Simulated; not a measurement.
# C4H13ClO5W: single points with varied inputs

Aim: run C4H13ClO5W under a spread of inputs, and see what each costs and gives.

Program: an electronic-structure code, Gaussian basis. Level of theory: the settings change from run to run. These are calculated values, not measurements.

## (1) The molecule

The structure was relaxed beforehand with PBE0-D4 in a triple-zeta def2 set. W takes a core potential in def2 sets; no spin-orbit term is included.

24 atoms, charge 0, spin multiplicity 1.

Atoms are counted from 1 here; the program's logs count them from 0.

Bond lengths: C1–O2 1.399 Å, C1–H12 1.093 Å, C1–H13 1.095 Å, C1–H14 1.093 Å, O2–W3 1.858 Å, W3–O4 1.918 Å, W3–Cl5 2.452 Å, W3–O6 1.858 Å, W3–O8 1.858 Å, W3–O10 1.894 Å, O4–H15 0.960 Å, O6–C7 1.391 Å, C7–H16 1.096 Å, C7–H17 1.095 Å, C7–H18 1.092 Å, O8–C9 1.393 Å, C9–H19 1.094 Å, C9–H20 1.095 Å and more. Angles: O2–C1–H12 109.2°, O2–C1–H13 110.2°, O2–C1–H14 109.3°, H12–C1–H13 109.5°, H12–C1–H14 109.0°, H13–C1–H14 109.6°, C1–O2–W3 137.1°, O2–W3–O4 94.1°, O2–W3–Cl5 175.6°, O2–W3–O6 95.0°, O2–W3–O8 98.5°, O2–W3–O10 91.6°, O4–W3–Cl5 82.3°, O4–W3–O6 88.6°, O4–W3–O8 166.6°, O4–W3–O10 86.8°, Cl5–W3–O6 87.3°, Cl5–W3–O8 85.0° and more.

## (2) rPW86-PBE/x2c-TZVPPall

Set apart from the defaults: multiplicity 3.

Input file in.yaml:

```yaml
crystal:
  periodic: [false, false, false]
  atoms:
    - {symbol: C, position_ang: [1.405710, -2.568779, -0.550734]}
    - {symbol: O, position_ang: [0.400266, -1.884069, 0.139279]}
    - {symbol: W, position_ang: [-0.248944, -0.145725, 0.226108]}
    - {symbol: O, position_ang: [-1.442387, -0.371649, -1.258616]}
    - {symbol: Cl, position_ang: [-1.125503, 2.143021, 0.155418]}
    - {symbol: O, position_ang: [-1.660218, -0.557587, 1.362465]}
    - {symbol: C, position_ang: [-3.047113, -0.454264, 1.389125]}
    - {symbol: O, position_ang: [0.857366, 0.494353, 1.575136]}
    - {symbol: C, position_ang: [1.623804, 1.616411, 1.880569]}
    - {symbol: O, position_ang: [1.033348, 0.450976, -1.034133]}
    - {symbol: C, position_ang: [0.976730, 1.049423, -2.288755]}
    - {symbol: H, position_ang: [2.060323, -3.066411, 0.169575]}
    - {symbol: H, position_ang: [1.991739, -1.870598, -1.156744]}
    - {symbol: H, position_ang: [0.949775, -3.322441, -1.198076]}
    - {symbol: H, position_ang: [-1.903002, 0.393930, -1.609270]}
    - {symbol: H, position_ang: [-3.460308, -0.765931, 0.423476]}
    - {symbol: H, position_ang: [-3.330989, 0.584914, 1.583373]}
    - {symbol: H, position_ang: [-3.441455, -1.094652, 2.181363]}
    - {symbol: H, position_ang: [0.969956, 2.479862, 2.031993]}
    - {symbol: H, position_ang: [2.309439, 1.830488, 1.053665]}
    - {symbol: H, position_ang: [2.194546, 1.420042, 2.791147]}
    - {symbol: H, position_ang: [0.605373, 2.075799, -2.188896]}
    - {symbol: H, position_ang: [1.977599, 1.071764, -2.727525]}
    - {symbol: H, position_ang: [0.303944, 0.491134, -2.949923]}
basis:
  gaussian: {orbitals: x2c-TZVPPall}
magnetization: {spin_polarized: true, initial_magnetization: 2}
hamiltonian: {xc: {name: rPW86-PBE}}
```

The run is started by

```bash
$ dft run in.yaml --threads 11 --pin off --events-out ev --progress --plain --max-ram 120832MiB --backend cuda --devices 0, --max-vram 75GiB
```

The log of the run:

```text
Functional definition: rPW86-PBE
  name "rPW86-PBE"
  cite "Murray, Lee & Langreth, J. Chem. Theory Comput. 5, 2754 (2009) doi:10.1021/ct900365q"
  cite "Perdew, Burke & Ernzerhof, Phys. Rev. Lett. 77, 3865 (1996) doi:10.1103/PhysRevLett.77.3865"
  parent pbe
  exchange = rpw86_x
  correlation = pbe_c
3330 factors; their error is unknown
mean field evaluation 1: about -466595.4465 eV, gradient 1.1e2 eV
mean field evaluation 2: about -466147.3175 eV, gradient 3.4e2 eV
mean field evaluation 4: about -466611.0163 eV, gradient 9.2e1 eV
mean field evaluation 8: about -466640.6985 eV, gradient 1.9e1 eV
mean field evaluation 16: about -466642.6989 eV, gradient 5.7e-1 eV
mean field evaluation 32: about -466642.6521 eV, gradient 8.1e-3 eV
mean field evaluation 64: about -466641.5149 eV, gradient 1.0e1 eV
mean field evaluation 96: about -466642.4341 eV, gradient 4.5e0 eV
mean field evaluation 128: about -466642.3558 eV, gradient 1.2e0 eV
mean field evaluation 160: about -466642.5729 eV, gradient 3.2e-1 eV
mean field -466642.65206395 eV, -17148.8011616000 hartree, gradient 4.5e-6 eV, S^2 2.002489; 9 other end points of the search recorded, 0 dependent functions left out
reference -466642.65225417 eV, -17148.8011685905 hartree; 85, 83 occupied and 515, 517 virtual orbitals, 3330 factors
Total energy: -466642.65225417 eV, -17148.8011685905 hartree
Relativity: scalar
```

It took 27 s on 1 × H100 with 11 threads of AMD EPYC 7R13, shared host; peak host memory 2.2 GiB.

⟨S²⟩ 2.002.

## (3) B97M-V/x2c-TZVPPall

Options: a grid of angular degree 11.

Edit in.yaml of step 2 so:

```diff
@@ -28,4 +28,4 @@
 basis:
-  gaussian: {orbitals: x2c-TZVPPall}
-magnetization: {spin_polarized: true, initial_magnetization: 2}
-hamiltonian: {xc: {name: rPW86-PBE}}
+  gaussian: {orbitals: x2c-TZVPPall, final_grid: {core_spheres: 5, valence_spheres: 4, degree: 11}}
+hamiltonian: {xc: {name: B97M-V}}
+output: {forces: true}
```

Launched as before.

The log of the run (excerpt; [...] marks lines left out):

```text
Functional definition: B97M-V
  name "B97M-V"
  cite "Mardirossian & Head-Gordon, J. Chem. Phys. 142, 074111 (2015) doi:10.1063/1.4907719"
  cite "Becke, J. Chem. Phys. 107, 8554 (1997) doi:10.1063/1.475007"
  cite "Vydrov & Van Voorhis, J. Chem. Phys. 133, 244103 (2010) doi:10.1063/1.3521275"
  # Of w^i u^j: cxij and so on, Table III.
[...]
  gx(w, u) = cx00 + cx01*u + cx02*u^2 + (cx10 + cx11*u)*w
  gss(w, u) = css00 + css02*u^2 + css10*w + (css32*w^3 + css42*w^4)*u^2
  gos(w, u) = cos00 + cos01*u + cos03*u^3 + cos10*w + cos32*w^3*u^2
[...]
      + integral(e_c_pw_mod_opposite_spin*gos(b97_w_opposite, b97_u_opposite)) + vv10(b, c)
3330 factors; their error is unknown
[...]
mean field -466441.63813051 eV, -17141.4140357985 hartree, gradient 1.5e-5 eV, S^2 0.000000; 0 other end points of the search recorded, 0 dependent functions left out
[...]
Atom 14 at    -1.903002     0.393930    -1.609270 Å, force     0.316092    -0.001042     0.092177 eV/Å
Atom 15 at    -3.460308    -0.765931     0.423476 Å, force     0.226801     0.065585     0.077533 eV/Å
Atom 16 at    -3.330989     0.584914     1.583373 Å, force     0.085186    -0.212295     0.030967 eV/Å
Atom 17 at    -3.441455    -1.094652     2.181363 Å, force     0.107157     0.138811    -0.281975 eV/Å
Atom 18 at     0.969956     2.479862     2.031993 Å, force    -0.028443    -0.260847    -0.096037 eV/Å
Atom 19 at     2.309439     1.830488     1.053665 Å, force    -0.301489    -0.000190     0.118311 eV/Å
Atom 20 at     2.194546     1.420042     2.791147 Å, force    -0.185727     0.016034    -0.228174 eV/Å
Atom 21 at     0.605373     2.075799    -2.188896 Å, force     0.284216    -0.111364     0.180426 eV/Å
Atom 22 at     1.977599     1.071764    -2.727525 Å, force    -0.168831     0.087375     0.164706 eV/Å
Atom 23 at     0.303944     0.491134    -2.949923 Å, force     0.089566     0.081286     0.280724 eV/Å
Dipole moment:     0.317627    -0.299334    -0.152786 e Å
```

It took 4.7 s on 1 × H100 with 11 threads of AMD EPYC 7R13, shared host.

Largest force 0.735 eV/Å, dipole 2.22 D.

## (4) r2SCAN50/ANO-RCC-VTZP

Options: charge +1, multiplicity 2, D3(BJ) dispersion, the search for lower states set to light.

Edit in.yaml of step 3 so:

```diff
@@ -28,4 +28,7 @@
 basis:
-  gaussian: {orbitals: x2c-TZVPPall, final_grid: {core_spheres: 5, valence_spheres: 4, degree: 11}}
-hamiltonian: {xc: {name: B97M-V}}
+  gaussian: {orbitals: ANO-RCC-VTZP}
+total_charge: 1
+magnetization: {spin_polarized: true, initial_magnetization: 1}
+hamiltonian: {xc: {name: r2SCAN50}, dispersion: d3bj}
+scf: {lower_state_search: light}
 output: {forces: true}
```

Launched as before.

The log of the run (excerpt; [...] marks lines left out):

```text
Warning: the engine holds no damping parameters fitted to this dispersion correction and functional, so the run takes those fitted to r2scan50 beside the three-body term, which d3bj leaves out (hamiltonian.dispersion, under Limitations)
Functional definition: r2SCAN50
  name "r2SCAN50"
  cite "Bursch, Neugebauer, Ehlert & Grimme, J. Chem. Phys. 156, 134105 (2022) doi:10.1063/5.0086040"
  cite "Furness, Kaplan, Ning, Perdew & Sun, J. Phys. Chem. Lett. 11, 8208 (2020) doi:10.1021/acs.jpclett.0c02405"
  cite "Furness, Kaplan, Ning, Perdew & Sun, J. Phys. Chem. Lett. 11, 9248 (2020) doi:10.1021/acs.jpclett.0c03077"
  parent r2scan
[...]
4834 factors; their error is unknown
[...]
mean field -466484.00851215 eV, -17142.9711186041 hartree, gradient 1.1e-7 eV, S^2 0.762509; 6 other end points of the search recorded, 0 dependent functions left out
[...]
reference -466484.00853511 eV, -17142.9711194479 hartree; 84, 83 occupied and 506, 507 virtual orbitals, 4834 factors
[...]
Atom 13 at     0.949775    -3.322441    -1.198076 Å, force     0.077761     0.317419     0.299130 eV/Å
Atom 14 at    -1.903002     0.393930    -1.609270 Å, force    -0.054595    -0.754241    -0.431601 eV/Å
Atom 15 at    -3.460308    -0.765931     0.423476 Å, force     0.170661     0.056330     0.359129 eV/Å
Atom 16 at    -3.330989     0.584914     1.583373 Å, force     0.049873    -0.364261     0.040730 eV/Å
Atom 17 at    -3.441455    -1.094652     2.181363 Å, force     0.185460     0.283216    -0.307006 eV/Å
Atom 18 at     0.969956     2.479862     2.031993 Å, force     0.284851    -0.235192     0.140412 eV/Å
Atom 19 at     2.309439     1.830488     1.053665 Å, force    -0.233399    -0.122159     0.301105 eV/Å
Atom 20 at     2.194546     1.420042     2.791147 Å, force    -0.283933     0.083722    -0.364143 eV/Å
Atom 21 at     0.605373     2.075799    -2.188896 Å, force     0.217742    -0.292198    -0.097785 eV/Å
Atom 22 at     1.977599     1.071764    -2.727525 Å, force    -0.412087     0.019121     0.212574 eV/Å
Atom 23 at     0.303944     0.491134    -2.949923 Å, force     0.281209     0.174936     0.253403 eV/Å
Dipole moment:    -0.105635     0.767166    -0.246918 e Å
```

Run time: 39 s. Hardware: 1 × H100 with 11 threads of AMD EPYC 7R13, shared host; peak host memory 3.2 GiB.

Largest force 6.409 eV/Å, ⟨S²⟩ 0.763.

## (5) r2SCAN/def2-mTZVPP

Set apart from the defaults: the search for lower states set to full.

Edit in.yaml of step 4 so:

```diff
@@ -28,7 +28,5 @@
 basis:
-  gaussian: {orbitals: ANO-RCC-VTZP}
-total_charge: 1
-magnetization: {spin_polarized: true, initial_magnetization: 1}
-hamiltonian: {xc: {name: r2SCAN50}, dispersion: d3bj}
-scf: {lower_state_search: light}
+  gaussian: {orbitals: def2-mTZVPP}
+hamiltonian: {xc: {name: r2SCAN}}
+scf: {lower_state_search: full}
 output: {forces: true}
```

Launched as before.

The log of the run:

```text
Functional definition: r2SCAN
  name "r2SCAN"
  cite "Furness, Kaplan, Ning, Perdew & Sun, J. Phys. Chem. Lett. 11, 8208 (2020) doi:10.1021/acs.jpclett.0c02405"
  cite "Furness, Kaplan, Ning, Perdew & Sun, J. Phys. Chem. Lett. 11, 9248 (2020) doi:10.1021/acs.jpclett.0c03077"
  parent r2scan
  parameter k0 = 0.174
  parameter k1 = 0.065
  parameter a1 = 4.9479
  exchange = r2scan_x(k0 = k0, k1 = k1, a1 = a1)
  correlation = r2scan_c
2849 factors; their error is unknown
mean field evaluation 1: about -28916.9169 eV, gradient 1.3e2 eV
mean field evaluation 2: about -28719.6598 eV, gradient 3.4e2 eV
mean field evaluation 4: about -28942.7077 eV, gradient 4.7e1 eV
mean field evaluation 8: about -28947.2813 eV, gradient 1.4e0 eV
mean field evaluation 16: about -28947.2551 eV, gradient 3.1e-2 eV
mean field evaluation 32: about -28898.8523 eV, gradient 1.0e2 eV
mean field evaluation 64: about -28946.0859 eV, gradient 2.4e1 eV
mean field evaluation 96: about -28947.2765 eV, gradient 2.2e0 eV
mean field evaluation 128: about -28947.3003 eV, gradient 3.1e-1 eV
mean field -28947.25510901 eV, -1063.7920041018 hartree, gradient 2.2e-5 eV, S^2 0.000000; 4 other end points of the search recorded, 0 dependent functions left out
the calculation of the forces begins
reference -28947.25512467 eV, -1063.7920046773 hartree; 54, 54 occupied and 270, 270 virtual orbitals, 2849 factors
Total energy: -28947.25512467 eV, -1063.7920046773 hartree
Atom 0 at     1.405710    -2.568779    -0.550734 Å, force     0.219875    -0.167685    -0.151191 eV/Å
Atom 1 at     0.400266    -1.884069     0.139279 Å, force     0.019242    -0.545492     0.140487 eV/Å
Atom 2 at    -0.248944    -0.145725     0.226108 Å, force    -0.048931     0.116363     0.034114 eV/Å
Atom 3 at    -1.442387    -0.371649    -1.258616 Å, force    -0.361844    -0.265454    -0.505698 eV/Å
Atom 4 at    -1.125503     2.143021     0.155418 Å, force    -0.147507     0.372377    -0.013382 eV/Å
Atom 5 at    -1.660218    -0.557587     1.362465 Å, force    -0.325558    -0.247311     0.536059 eV/Å
Atom 6 at    -3.047113    -0.454264     1.389125 Å, force    -0.297108     0.034592    -0.009989 eV/Å
Atom 7 at     0.857366     0.494353     1.575136 Å, force     0.337071    -0.007329     0.557843 eV/Å
Atom 8 at     1.623804     1.616411     1.880569 Å, force     0.153273     0.258513     0.059501 eV/Å
Atom 9 at     1.033348     0.450976    -1.034133 Å, force     0.584374     0.089749    -0.220577 eV/Å
Atom 10 at     0.976730     1.049423    -2.288755 Å, force    -0.020720     0.124264    -0.278937 eV/Å
Atom 11 at     2.060323    -3.066411     0.169575 Å, force     0.024095    -0.022229     0.031434 eV/Å
Atom 12 at     1.991739    -1.870598    -1.156744 Å, force     0.020475     0.056483    -0.031205 eV/Å
Atom 13 at     0.949775    -3.322441    -1.198076 Å, force    -0.020449    -0.033298    -0.024340 eV/Å
Atom 14 at    -1.903002     0.393930    -1.609270 Å, force    -0.104038     0.179154    -0.076534 eV/Å
Atom 15 at    -3.460308    -0.765931     0.423476 Å, force    -0.010102    -0.012122    -0.061965 eV/Å
Atom 16 at    -3.330989     0.584914     1.583373 Å, force    -0.009017     0.052775     0.008094 eV/Å
Atom 17 at    -3.441455    -1.094652     2.181363 Å, force    -0.012066    -0.029575     0.039836 eV/Å
Atom 18 at     0.969956     2.479862     2.031993 Å, force    -0.030773     0.036070     0.008130 eV/Å
Atom 19 at     2.309439     1.830488     1.053665 Å, force     0.027147     0.008069    -0.050800 eV/Å
Atom 20 at     2.194546     1.420042     2.791147 Å, force     0.021932    -0.015728     0.039418 eV/Å
Atom 21 at     0.605373     2.075799    -2.188896 Å, force    -0.021648     0.048816     0.011644 eV/Å
Atom 22 at     1.977599     1.071764    -2.727525 Å, force     0.049812     0.001388    -0.015555 eV/Å
Atom 23 at     0.303944     0.491134    -2.949923 Å, force    -0.047535    -0.032390    -0.026388 eV/Å
Dipole moment:     0.319689    -0.309386    -0.172363 e Å
```

It took 4.2 s on 1 × H100 with 11 threads of AMD EPYC 7R13, shared host.

Largest force 0.676 eV/Å, dipole 2.29 D.

(Continued in part 2 of 2.)
